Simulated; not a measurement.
# Cs2AgBiBr6: one candidate structure, part 2 of 3

Aim: relax Cs2AgBiBr6 from this start, structure reported for this formula (Fm-3m, No. 225), and see where it ends.

DFT r2SCAN, scalar-relativistic, plane waves, PAW.

**3. Full relaxation**

File input.yaml:

```yaml
crystal:
  lattice:
    - [0.0, 5.6161, 5.6161]
    - [5.6161, 0.0, 5.6161]
    - [5.6161, 5.6161, 0.0]
  atoms:
    - { symbol: Cs, position: [0.25, 0.25, 0.25] }
    - { symbol: Cs, position: [0.75, 0.75, 0.75] }
    - { symbol: Ag, position: [0.5, 0.5, 0.5] }
    - { symbol: Bi, position: [0.0, 0.0, 0.0] }
    - { symbol: Br, position: [0.25055, 0.74945, 0.25055] }
    - { symbol: Br, position: [0.25055, 0.74945, 0.74945] }
    - { symbol: Br, position: [0.74945, 0.25055, 0.74945] }
    - { symbol: Br, position: [0.74945, 0.25055, 0.25055] }
    - { symbol: Br, position: [0.25055, 0.25055, 0.74945] }
    - { symbol: Br, position: [0.74945, 0.74945, 0.25055] }
basis:
  ecutwfc: 500
kpoints:
  mp_grid: { grid: [4, 4, 4] }
hamiltonian:
  xc: r2scan
scf:
  occupations: { method: gaussian, width: 0.02 }
output:
  forces: true
  stress: true
  eigenvalues: true
relax:
  adjacent_minimum: "off"
  f_tol: 0.01
  max_steps: 80
  cell: { stress_tol: 0.05 }
```

On the command line:

```bash
> dft run input.yaml --threads 1 --pin off --max-ram 2560MiB --backend cpu --events-out ev --progress --plain --runs-dir out
```

Output:

```text
Warning: RAYON_NUM_THREADS=1 ignored (pool sized by the plan → 1); use --threads N
Engine: dft, x86_64-unknown-linux-gnu
Pseudopotentials: kind: paw
Pseudopotential: Cs, paw, valence charge 9, recommended cutoff 500 eV (meta_gga), Cs.paw
Pseudopotential: Ag, paw, valence charge 19, recommended cutoff 500 eV (meta_gga), Ag.paw
Pseudopotential: Bi, paw, valence charge 15, recommended cutoff 500 eV (meta_gga), Bi.paw
Pseudopotential: Br, paw, valence charge 7, recommended cutoff 500 eV (meta_gga), Br.paw
Functional definition: r2SCAN
  parameter k0 = 0.174
  parameter k1 = 0.065
  parameter a1 = 4.9479
  exchange = r2scan_x(k0 = k0, k1 = k1, a1 = a1)
  correlation = r2scan_c
Crystal: 10 atoms, lattice volume = 354.270 Å³
Basis set: ecut = 500 eV, 9089 PW (Γ), exchange–correlation on 240×240×240 points (64 copies of the dense FFT grid, shifted against one another)
Bands: 57, of which v1, the nominal top of the filled ones, is band 47 counted from 1 (46 counted from 0)
Symmetry: 48 space group operations
Space group: Fm-3m (ITA 225), of the structure as read, at distance tolerance 7.1e-5 Å
k-points: 8 of 64
Non-local potential: Cs, projectors of the file, l = 0: 3, l = 1: 2, l = 2: 2, l = 3: 2
Non-local potential: Ag, projectors of the file, l = 0: 3, l = 1: 2, l = 2: 2, l = 3: 1
Non-local potential: Bi, projectors of the file, l = 0: 2, l = 1: 2, l = 2: 2, l = 3: 2
Non-local potential: Br, projectors of the file, l = 0: 2, l = 1: 2, l = 2: 2
PAW form: soft (Blöchl's): semilocal exchange-correlation on the pseudo side does not see the compensation charge
PAW frozen core: Cs, regenerated for the run's functional (the file was generated under x = pbe(κ = 0.804, μ = 0.2195149727645171), c = pbe(β = 0.06672455060314922))
PAW frozen core: Ag, regenerated for the run's functional (the file was generated under x = pbe(κ = 0.804, μ = 0.2195149727645171), c = pbe(β = 0.06672455060314922))
PAW frozen core: Bi, regenerated for the run's functional (the file was generated under x = pbe(κ = 0.804, μ = 0.2195149727645171), c = pbe(β = 0.06672455060314922))
PAW frozen core: Br, regenerated for the run's functional (the file was generated under x = pbe(κ = 0.804, μ = 0.2195149727645171), c = pbe(β = 0.06672455060314922))
PAW one-centre angular grid: Cs, 302 points (default); XC on 160 Gauss nodes
PAW one-centre angular grid: Ag, 590 points (default); XC on 160 Gauss nodes
PAW one-centre angular grid: Bi, 590 points (default); XC on 160 Gauss nodes
PAW one-centre angular grid: Br, 302 points (default); XC on 160 Gauss nodes
Initial density: superposition of atomic densities (neutral atoms: chi_scale 0, normalization atom), corrected by the library's trained network
Initial wavefunctions: pseudopotential atomic-orbital guess
Functional: x = r2scan, c = r2scan; τ floored in thin density (d = 2e-4 eV/Å³)
SCF iter   1: F=—  HF=-48157.015473 eV  |F-HF|=—  |Δ(HF+E_count)|=         —  Δρ=3.69e-3  dr2=6.37e-2  dr2_τ=2.32e-2  ethr=1.77e-3  ⟨swp⟩=11.8  Hψ=2431  notcnv=0  defer=4
preconditioner: auto → Resta (q_TF=auto, 2.187 Å⁻¹)  ε∞=3.3  [insulator: Δε(μ)=1.709 eV  Ē_g=10.940 eV  σ=0.020 eV  W_gap=1.00  n_scr=58 (ndim 8)  ℏωp=16.7 eV  f_vac=0.035  D(μ)=0.00/eV (n_scr^D=0)  ε∞_Penn≈3.3]
SCF iter   2: F=—  HF=-48157.052547 eV  |F-HF|=—  |Δ(HF+E_count)|=   3.71e-2  Δρ=1.74e-3  dr2=8.31e-3  dr2_τ=1.14e-3  ethr=6.78e-5  ⟨swp⟩=3.5  Hψ=933  notcnv=0  defer=30
SCF iter   3: F=—  HF=-48157.052397 eV  |F-HF|=—  |Δ(HF+E_count)|=   1.50e-4  Δρ=6.82e-4  dr2=1.66e-3  dr2_τ=9.92e-5  ethr=8.84e-6  ⟨swp⟩=2.0  Hψ=844  notcnv=0  defer=30
SCF iter   4: F=—  HF=-48157.052294 eV  |F-HF|=—  |Δ(HF+E_count)|=   1.02e-4  Δρ=1.53e-4  dr2=7.89e-5  dr2_τ=7.47e-6  ethr=1.76e-6  ⟨swp⟩=2.0  Hψ=675  notcnv=0  defer=30
SCF iter   5: F=—  HF=-48157.052610 eV  |F-HF|=—  |Δ(HF+E_count)|=   3.16e-4  Δρ=4.23e-5  dr2=6.45e-6  dr2_τ=6.28e-7  ethr=8.39e-8  ⟨swp⟩=2.0  Hψ=730  notcnv=0  defer=30
SCF iter   6: F=—  HF=-48157.052612 eV  |F-HF|=—  |Δ(HF+E_count)|=   2.37e-6  Δρ=8.73e-6  dr2=3.31e-7  dr2_τ=1.83e-8  ethr=6.86e-9  ⟨swp⟩=2.0  Hψ=794  notcnv=0  defer=30
SCF iter   7: F=-48157.052612 eV  HF=-48157.052612 eV  |F-HF|=1.35e-8  |Δ(HF+E_count)|=   2.23e-7  Δρ=2.24e-6  dr2=2.27e-8  dr2_τ=1.86e-9  ethr=1.06e-10  ⟨swp⟩=15.0  Hψ=2727  notcnv=0
SCF 1 converged in 7 iterations: F = -48157.052612 eV  dr2 = 2.27e-8
relax step   1: F+E_penalty+E_count = -48157.05261244 eV  Δ(F+E_penalty+E_count) = +0.000e0 eV  max|allowed force component| = 2.406e-1 eV/Å  Δτ_max = 0.0000 Å  P = +1.014 GPa  Ω = 354.270 Å³  (7 SCF iters, dr2 threshold 1.00e-7 eV, accepted)
Crystal: 10 atoms, lattice volume = 364.091 Å³
Basis set: ecut = 500 eV, 9305 PW (Γ), exchange–correlation on 240×240×240 points (64 copies of the dense FFT grid, shifted against one another)
Initial density: handed on by an earlier stage of this run
Initial wavefunctions: those handed on with the density
iter 1 solved again at ethr=7.78e-6 eV; its pass at ethr=3.10e-3 eV (dr2=7.31e-3 eV) is discarded
SCF iter   1: F=—  HF=-48156.992906 eV  |F-HF|=—  |Δ(HF+E_count)|=         —  Δρ=1.21e-3  dr2=6.98e-3  dr2_τ=7.74e-2  ethr=7.78e-6  ⟨swp⟩=4.9  Hψ=2578  notcnv=0
preconditioner: auto → Resta (q_TF=auto, 2.177 Å⁻¹)  ε∞=3.4  [insulator: Δε(μ)=1.654 eV  Ē_g=10.722 eV  σ=0.020 eV  W_gap=1.00  n_scr=58 (ndim 8)  ℏωp=16.5 eV  f_vac=0.046  D(μ)=0.00/eV (n_scr^D=0)  ε∞_Penn≈3.4]
SCF iter   2: F=—  HF=-48157.086303 eV  |F-HF|=—  |Δ(HF+E_count)|=   9.34e-2  Δρ=6.43e-4  dr2=2.18e-3  dr2_τ=7.22e-5  ethr=7.43e-6  ⟨swp⟩=4.4  Hψ=1050  notcnv=0
SCF iter   3: F=—  HF=-48157.086017 eV  |F-HF|=—  |Δ(HF+E_count)|=   2.86e-4  Δρ=3.28e-4  dr2=3.73e-4  dr2_τ=2.26e-5  ethr=2.32e-6  ⟨swp⟩=2.0  Hψ=615  notcnv=0
SCF iter   4: F=—  HF=-48157.086263 eV  |F-HF|=—  |Δ(HF+E_count)|=   2.45e-4  Δρ=1.17e-4  dr2=7.61e-5  dr2_τ=3.86e-6  ethr=3.97e-7  ⟨swp⟩=2.0  Hψ=824  notcnv=0
SCF iter   5: F=—  HF=-48157.086267 eV  |F-HF|=—  |Δ(HF+E_count)|=   4.62e-6  Δρ=4.22e-5  dr2=8.53e-6  dr2_τ=2.54e-7  ethr=8.10e-8  ⟨swp⟩=2.0  Hψ=824  notcnv=0
SCF iter   6: F=-48157.086271 eV  HF=-48157.086271 eV  |F-HF|=2.87e-8  |Δ(HF+E_count)|=   3.23e-6  Δρ=1.28e-5  dr2=4.87e-7  dr2_τ=3.24e-8  ethr=1.06e-9  ⟨swp⟩=8.5  Hψ=2742  notcnv=0
SCF 2 converged in 6 iterations: F = -48157.086271 eV  dr2 = 4.87e-7
relax step   2: F+E_penalty+E_count = -48157.08627063 eV  Δ(F+E_penalty+E_count) = -3.366e-2 eV  max|allowed force component| = 1.540e-1 eV/Å  Δτ_max = 0.0326 Å  P = -0.070 GPa  Ω = 364.091 Å³  energy of the carried Pulay correction = -1.183e-3 eV  (6 SCF iters, dr2 threshold 1.00e-6 eV, accepted)
Crystal: 10 atoms, lattice volume = 363.554 Å³
Basis set: ecut = 500 eV, 9257 PW (Γ), exchange–correlation on 240×240×240 points (64 copies of the dense FFT grid, shifted against one another)
iter 1 solved again at ethr=6.93e-7 eV; its pass at ethr=3.10e-3 eV (dr2=6.52e-4 eV) is discarded
SCF iter   1: F=—  HF=-48157.091263 eV  |F-HF|=—  |Δ(HF+E_count)|=         —  Δρ=4.24e-4  dr2=5.94e-4  dr2_τ=7.54e-3  ethr=6.93e-7  ⟨swp⟩=3.8  Hψ=2429  notcnv=0
preconditioner: auto → Resta (q_TF=auto, 2.178 Å⁻¹)  ε∞=3.4  [insulator: Δε(μ)=1.657 eV  Ē_g=10.774 eV  σ=0.020 eV  W_gap=1.00  n_scr=58 (ndim 8)  ℏωp=16.5 eV  f_vac=0.045  D(μ)=0.00/eV (n_scr^D=0)  ε∞_Penn≈3.4]
SCF iter   2: F=—  HF=-48157.093763 eV  |F-HF|=—  |Δ(HF+E_count)|=   2.50e-3  Δρ=1.87e-4  dr2=7.85e-5  dr2_τ=6.35e-6  ethr=6.32e-7  ⟨swp⟩=2.2  Hψ=826  notcnv=0
SCF iter   3: F=—  HF=-48157.093760 eV  |F-HF|=—  |Δ(HF+E_count)|=   2.91e-6  Δρ=5.99e-5  dr2=8.13e-6  dr2_τ=6.60e-7  ethr=8.35e-8  ⟨swp⟩=2.0  Hψ=629  notcnv=0
SCF iter   4: F=-48157.093761 eV  HF=-48157.093761 eV  |F-HF|=8.30e-8  |Δ(HF+E_count)|=   1.25e-6  Δρ=8.78e-6  dr2=3.23e-7  dr2_τ=1.71e-8  ethr=1.06e-9  ⟨swp⟩=10.2  Hψ=2659  notcnv=0
SCF 3 converged in 4 iterations: F = -48157.093761 eV  dr2 = 3.23e-7
relax step   3: F+E_penalty+E_count = -48157.09376124 eV  Δ(F+E_penalty+E_count) = -7.491e-3 eV  max|allowed force component| = 3.252e-2 eV/Å  Δτ_max = 0.0131 Å  P = +0.067 GPa  Ω = 363.554 Å³  energy of the carried Pulay correction = -1.119e-3 eV  (4 SCF iters, dr2 threshold 1.00e-6 eV, accepted)
Crystal: 10 atoms, lattice volume = 364.557 Å³
iter 1 solved again at ethr=1.02e-7 eV; its pass at ethr=3.10e-3 eV (dr2=9.61e-5 eV) is discarded
SCF iter   1: F=—  HF=-48157.093188 eV  |F-HF|=—  |Δ(HF+E_count)|=         —  Δρ=1.65e-4  dr2=1.03e-4  dr2_τ=1.10e-3  ethr=1.02e-7  ⟨swp⟩=3.4  Hψ=2241  notcnv=0
preconditioner: auto → Resta (q_TF=auto, 2.177 Å⁻¹)  ε∞=3.4  [insulator: Δε(μ)=1.676 eV  Ē_g=10.763 eV  σ=0.020 eV  W_gap=1.00  n_scr=58 (ndim 8)  ℏωp=16.5 eV  f_vac=0.045  D(μ)=0.00/eV (n_scr^D=0)  ε∞_Penn≈3.4]
SCF iter   2: F=—  HF=-48157.094124 eV  |F-HF|=—  |Δ(HF+E_count)|=   9.36e-4  Δρ=7.42e-5  dr2=1.97e-5  dr2_τ=1.43e-6  ethr=1.02e-7  ⟨swp⟩=2.0  Hψ=912  notcnv=0
SCF iter   3: F=—  HF=-48157.094378 eV  |F-HF|=—  |Δ(HF+E_count)|=   2.54e-4  Δρ=3.73e-5  dr2=7.98e-6  dr2_τ=1.92e-7  ethr=2.10e-8  ⟨swp⟩=2.5  Hψ=780  notcnv=0
SCF iter   4: F=—  HF=-48157.094376 eV  |F-HF|=—  |Δ(HF+E_count)|=   2.09e-6  Δρ=1.69e-5  dr2=1.33e-6  dr2_τ=5.71e-8  ethr=8.49e-9  ⟨swp⟩=2.0  Hψ=677  notcnv=0
SCF iter   5: F=—  HF=-48157.094376 eV  |F-HF|=—  |Δ(HF+E_count)|=   2.25e-7  Δρ=3.84e-6  dr2=6.67e-8  dr2_τ=2.54e-9  ethr=1.42e-9  ⟨swp⟩=2.0  Hψ=824  notcnv=0
SCF iter   6: F=-48157.094376 eV  HF=-48157.094376 eV  |F-HF|=2.91e-9  |Δ(HF+E_count)|=   5.99e-8  Δρ=1.04e-6  dr2=5.69e-9  dr2_τ=2.64e-10  ethr=7.03e-11  ⟨swp⟩=10.0  Hψ=2167  notcnv=0
SCF 4 converged in 6 iterations: F = -48157.094376 eV  dr2 = 5.69e-9
relax step   4: F+E_penalty+E_count = -48157.09437564 eV  Δ(F+E_penalty+E_count) = -6.144e-4 eV  max|allowed force component| = 1.290e-3 eV/Å  Δτ_max = 0.0044 Å  P = +0.025 GPa  Ω = 364.557 Å³  energy of the carried Pulay correction = -1.239e-3 eV  (6 SCF iters, dr2 threshold 6.61e-8 eV, accepted)
Initial wavefunctions: pseudopotential atomic-orbital guess (no wavefunctions were taken with the density)
iter 1 solved again at ethr=3.23e-7 eV; its pass at ethr=3.10e-3 eV (dr2=3.03e-4 eV) is discarded
SCF iter   1: F=—  HF=-48157.094114 eV  |F-HF|=—  |Δ(HF+E_count)|=         —  Δρ=1.70e-4  dr2=2.20e-6  dr2_τ=2.52e-6  ethr=3.23e-7  ⟨swp⟩=5.5  Hψ=4092  notcnv=0
preconditioner: auto → Resta (q_TF=auto, 2.177 Å⁻¹)  ε∞=3.4  [insulator: Δε(μ)=1.669 eV  Ē_g=10.765 eV  σ=0.020 eV  W_gap=1.00  n_scr=58 (ndim 8)  ℏωp=16.5 eV  f_vac=0.045  D(μ)=0.00/eV (n_scr^D=0)  ε∞_Penn≈3.4]
SCF iter   2: F=—  HF=-48157.095674 eV  |F-HF|=—  |Δ(HF+E_count)|=   1.56e-3  Δρ=8.53e-5  dr2=5.41e-7  dr2_τ=1.09e-5  ethr=2.34e-9  ⟨swp⟩=2.6  Hψ=826  notcnv=0
SCF iter   3: F=—  HF=-48157.095688 eV  |F-HF|=—  |Δ(HF+E_count)|=   1.41e-5  Δρ=6.35e-6  dr2=4.38e-8  dr2_τ=4.96e-8  ethr=5.75e-10  ⟨swp⟩=2.0  Hψ=760  notcnv=0
SCF iter   4: F=—  HF=-48157.095688 eV  |F-HF|=—  |Δ(HF+E_count)|=   9.59e-8  Δρ=8.90e-7  dr2=1.31e-9  dr2_τ=5.88e-10  ethr=4.66e-11  ⟨swp⟩=2.0  Hψ=827  notcnv=0
SCF iter   5: F=—  HF=-48157.095688 eV  |F-HF|=—  |Δ(HF+E_count)|=   5.65e-9  Δρ=2.38e-7  dr2=2.04e-10  dr2_τ=2.35e-11  ethr=1.40e-12  ⟨swp⟩=2.0  Hψ=826  notcnv=0
SCF iter   6: F=-48157.095688 eV  HF=-48157.095688 eV  |F-HF|=2.18e-11  |Δ(HF+E_count)|=  1.38e-10  Δρ=7.10e-8  dr2=3.49e-11  dr2_τ=2.03e-12  ethr=1.00e-12  ⟨swp⟩=7.6  Hψ=2043  notcnv=0
SCF 5 converged in 6 iterations: F = -48157.095688 eV  dr2 = 3.49e-11
relax step   5: F+E_penalty+E_count = -48157.09568781 eV  Δ(F+E_penalty+E_count) = -1.312e-3 eV  max|allowed force component| = 1.248e-3 eV/Å  Δτ_max = 0.0000 Å  P = +0.027 GPa  Ω = 364.557 Å³  stress off target by 2.74e-2 GPa  SCF on the basis re-selected at this cell (its energy is not comparable with the rows above)  (6 SCF iters)
basis re-selected at this cell: Δ(F+E_penalty+E_count) = -1.312e-3 eV, ΔP = +0.002 GPa vs the last step (what re-selecting the basis moved, of the pressure what is left beyond the Pulay correction that the steps carried, after the strain that the cell walked since its last selection, with what the two solves' SCF thresholds leave and, on support functions, any second-order correction that the steps lacked; it is no measure of the basis error at this ecutwfc). This SCF's stress stands 2.74e-2 GPa from its target on what of the cell is left free (relax.cell.stress_tol is 5.00e-2 GPa) and its largest allowed force component is 1.25e-3 eV/Å (relax.f_tol is 1.00e-2 eV/Å): within both
SCF converged after 6 iterations
Free energy (F): -48157.095688 eV
Harris-Foulkes:  -48157.095688 eV  (|F-HF|=2.18e-11)
Internal energy: -48157.095688 eV  (E = F + TS)
E sigma→0 (E₀):  -48157.095688 eV
Fermi energy:    4.627875 eV
--- Per-component energies (eV) ---
  E_band       = -887.456612
  E_kinetic    = 1916.402168
  E_local      = -8405.747295  (includes V_loc(G=0)·N_el)
  E_nonlocal   = 1127.459639
  E_hartree    = 3304.952268
  E_xc         = -2149.406261
  E_vxc        = -1382.230988  (∫ρ·V_xc dr)
  E_paw        = -38421.539559  (= ΣΔE_a)
  E_vpaw       = -830.969027  (= ΣTr[D̂ρ^β])
  E_aug_tail   = -0.000204  (compensation charges beyond the density's cutoff)
  E_vtau       = 77.724498  (kinetic-family band-sum trace: ∫τ·v_τ [+ j·A + Jᵃ·Aᵃ] dr)
  E_ewald      = -5528.733276
  E_core_change = -0.483167  (= ΣΔE_core)
  E_smearing   = -0.000000  (= −TS)
  E_closure    = -0.000000  (closes the sum)
  Σ components = -48157.095688   (vs F -48157.095688, Δ=0.00e0)
--- Forces (eV/Å), atoms counted from 1 ---
  atom   1  Cs    -0.00000000    -0.00000000    -0.00000000
  atom   2  Cs     0.00000000     0.00000000    -0.00000000
  atom   3  Ag     0.00000000    -0.00000000    -0.00000000
  atom   4  Bi     0.00000000    -0.00000000     0.00000000
  atom   5  Br     0.00000000    -0.00124798     0.00000000
  atom   6  Br     0.00124798     0.00000000    -0.00000000
  atom   7  Br    -0.00000000     0.00124798     0.00000000
  atom   8  Br    -0.00124798     0.00000000     0.00000000
  atom   9  Br     0.00000000     0.00000000    -0.00124798
  atom  10  Br    -0.00000000    -0.00000000     0.00124798
  max |Σ_I F_I| component: 4.43e-17 eV/Å
--- Stress (GPa, compression-positive) ---
        0.027408      -0.000000      -0.000000
       -0.000000       0.027408      -0.000000
       -0.000000      -0.000000       0.027408
  P = ⅓ Tr σ = 0.0274 GPa (0.274 kbar)
--- Band table (eV; the first three rows and the last of 8) ---
  k-point 0: bands = ["-88.8097", "-51.4845", "-51.4845", "-51.4845", "-20.1280", "-20.1280", "-20.0956", "-20.0956", "-20.0956", "-17.5271", "-17.5213", "-11.4156", "-10.8081", "-10.8081", "-10.8081", "-10.6090", "-10.6090", "-6.7821", "-4.0555", "-4.0555", "-4.0555", "-3.9978", "-3.9978", "-3.9978", "-0.4433", "-0.4433", "-0.4433", "0.0316", "0.0316", "0.5229", "0.5229", "0.5229", "0.9006", "1.7297", "1.7297", "1.7297", "1.9532", "1.9532", "1.9532", "2.1406", "2.1406", "2.1406", "2.5492", "2.5492", "2.5492", "3.1342", "3.1342", "6.4377", "6.4377", "6.4377", "8.0115", "8.8187", "8.8187", "9.3984", "9.6431", "9.7667", "9.7667"]
  k-point 1: bands = ["-88.8097", "-51.4845", "-51.4845", "-51.4845", "-20.1280", "-20.1280", "-20.0956", "-20.0956", "-20.0956", "-17.5260", "-17.5219", "-11.3692", "-10.8803", "-10.7903", "-10.7903", "-10.6295", "-10.6295", "-6.7256", "-4.0377", "-4.0377", "-4.0141", "-3.9963", "-3.9963", "-3.9745", "-0.8046", "-0.6008", "-0.6008", "0.4269", "0.4269", "0.5265", "0.5708", "0.5708", "1.1483", "1.5887", "1.5887", "1.6817", "1.9706", "1.9706", "2.0320", "2.1548", "2.1548", "2.2113", "2.2938", "2.2938", "2.4525", "2.7552", "2.7552", "5.9412", "7.0641", "7.0641", "8.5641", "9.1708", "9.1708", "9.4933", "9.9837", "10.0497", "10.0497"]
  k-point 2: bands = ["-88.8097", "-51.4845", "-51.4845", "-51.4845", "-20.1280", "-20.1280", "-20.0956", "-20.0956", "-20.0956", "-17.5238", "-17.5238", "-11.3049", "-10.9698", "-10.7662", "-10.7662", "-10.6563", "-10.6563", "-6.6687", "-4.0082", "-4.0082", "-4.0066", "-4.0066", "-3.9616", "-3.9612", "-1.0613", "-0.6890", "-0.6890", "0.5602", "0.6157", "0.6157", "1.0078", "1.0078", "1.0253", "1.4931", "1.4931", "1.5549", "1.5549", "1.8025", "1.9996", "1.9996", "2.2240", "2.2430", "2.2509", "2.2509", "2.4064", "2.5469", "2.5469", "5.4627", "7.6945", "7.6945", "9.3419", "9.4739", "9.7690", "9.7690", "9.9254", "9.9254", "10.4668"]
  k-point 7: bands = ["-88.8097", "-51.4845", "-51.4845", "-51.4845", "-20.1280", "-20.1280", "-20.0956", "-20.0956", "-20.0956", "-17.5237", "-17.5237", "-11.2842", "-10.9037", "-10.8140", "-10.8140", "-10.6836", "-10.6383", "-6.6550", "-3.9903", "-3.9903", "-3.9864", "-3.9858", "-3.9655", "-3.9653", "-0.8337", "-0.2882", "-0.2882", "0.0163", "0.2318", "0.5411", "0.5411", "0.6794", "1.2100", "1.3736", "1.3736", "1.5672", "1.6907", "1.6907", "1.6972", "2.0406", "2.0406", "2.0979", "2.2222", "2.3108", "2.3108", "2.5608", "3.6931", "6.7519", "7.0654", "7.0654", "9.5646", "10.1140", "10.1140", "10.2387", "10.3130", "10.3130", "10.3990"]
--- Relaxed structure (4 steps of the walk, 4 accepted, 1 SCFs on fresh bases) ---
  F+E_penalty+E_count = -48157.09568781 eV   max|allowed force component| = 1.248e-3 eV/Å   (the final SCF, on the basis selected at the relaxed cell)
  cell:  # Å, volume = 364.5569 Å³
    - [-5.859677837829929e-34, 5.669939853878004, 5.669939853878004]
    - [5.669939853878004, -5.095372032895588e-35, 5.669939853878004]
    - [5.669939853878004, 5.669939853878004, -5.35014063454037e-34]
  atoms:
    - { symbol: Cs, position: [0.25, 0.25, 0.25] }
    - { symbol: Cs, position: [0.7499999999999999, 0.7499999999999999, 0.7499999999999999] }
    - { symbol: Ag, position: [0.5, 0.5, 0.5] }
    - { symbol: Bi, position: [-2.3166300581944793e-20, -3.8610500969908125e-20, -1.312757032976877e-19] }
    - { symbol: Br, position: [0.25189736738213053, 0.7481026326178694, 0.2518973673821306] }
    - { symbol: Br, position: [0.2518973673821304, 0.7481026326178695, 0.7481026326178695] }
    - { symbol: Br, position: [0.7481026326178695, 0.2518973673821304, 0.7481026326178695] }
    - { symbol: Br, position: [0.7481026326178694, 0.25189736738213053, 0.2518973673821306] }
    - { symbol: Br, position: [0.25189736738213053, 0.25189736738213053, 0.7481026326178694] }
    - { symbol: Br, position: [0.7481026326178695, 0.7481026326178695, 0.2518973673821304] }
```

Wall time 1.8 min (1 thread of Oxide Virtual Turin-like (Zen 5), shared host); peak memory 1.6 GiB.

The steps of the relaxation:

```csv
step,E - E(step 1) (eV/cell),largest force component (eV/Å),pressure (GPa),volume (Å³)
1,0.0000,0.2406,1.01,354.27
2,-0.0337,0.1540,-0.07,364.09
3,-0.0411,0.0325,0.07,363.55
4,-0.0418,0.0013,0.03,364.56
5,-0.0431,0.0012,0.03,364.56
```

Step 1 is the start. Step 5 repeats the geometry before it on a plane-wave basis chosen anew for that cell, so its energy need not be comparable with the rows above.

Lengths and angles in the start's conventional setting:

|  | before | after | change |
| --- | --- | --- | --- |
| a (Å) | 11.232 | 11.340 | +1.0 % |
| b (Å) | 11.232 | 11.340 | +1.0 % |
| c (Å) | 11.232 | 11.340 | +1.0 % |
| volume (Å³/atom) | 35.43 | 36.46 | +2.9 % |
| shortest distance (Å) | 2.802 | 2.813 | +0.4 % |
| space group (0.01 Å) | Fm-3m | Fm-3m | same |

The run keeps the 48 symmetry operations of the start, so it could not have lowered the symmetry.

(Continued in part 3 of 3.)
